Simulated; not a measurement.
The system is ScCo.

```
Co Sc
1.0
     3.14500    0.00000    0.00000
     0.00000    3.14500    0.00000
     0.00000    0.00000    3.14500
Co Sc
1 1
Direct
  0.99801 0.99292 0.00776
  0.47774 0.50595 0.48992
```

The cell isn't the ideal one: atoms moved at random, drawn with an rms of 0.05 Å.

```yaml
Program: an electronic-structure code
Task: relaxation of the atoms
Functional: PBEsol
Dispersion: D4
Potentials_or_basis: all-electron LAPW, scalar-relativistic
Basis_error_allowed: 0.001 eV/atom
k_mesh: 6 × 6 × 6
Occupations: fermi-dirac, width 0.025 eV
Spin: non-collinear spin, random start
Starting_moments: "[[-0.765, -1.897, -0.594], [0.0, -0.0, -0.0]] μB"
```

At the start: volume 15.55 Å³/atom.

**Question.** Where does the relaxation end?

**Answer.** Over 4 steps the energy falls by 8.3 meV/atom; space group Pm-3m (No. 221, to 0.05 Å); moment 0.31 μB per cell.

The path:
```tsv
step	energy change (eV)	largest force (eV/Å)
1	0.0000	0.3542
2	-0.0135	0.1514
3	-0.0166	0.0029
4	-0.0166	0.0029
```

Final structure:
```
Co Sc
1.0
     3.14500    0.00000    0.00000
     0.00000    3.14500    0.00000
     0.00000    0.00000    3.14500
Co Sc
1 1
Cartesian
  -0.0379 -0.0019 -0.0034
  1.5341 1.5709 1.5686
```

Caveat: the magnetic state may not be the lowest.

Timing: the PBEsol+D4 relaxation behind this (2 atoms in its input) needed 5.8 min on 2 threads of Arm Neoverse V2, with a peak memory of 1 GiB. Command: `dft run input.yaml --threads 2 --pin off --max-ram 6144MiB --backend cpu --events-out ev --progress --plain --runs-dir out`. The host was shared with other jobs. The program was a development build.
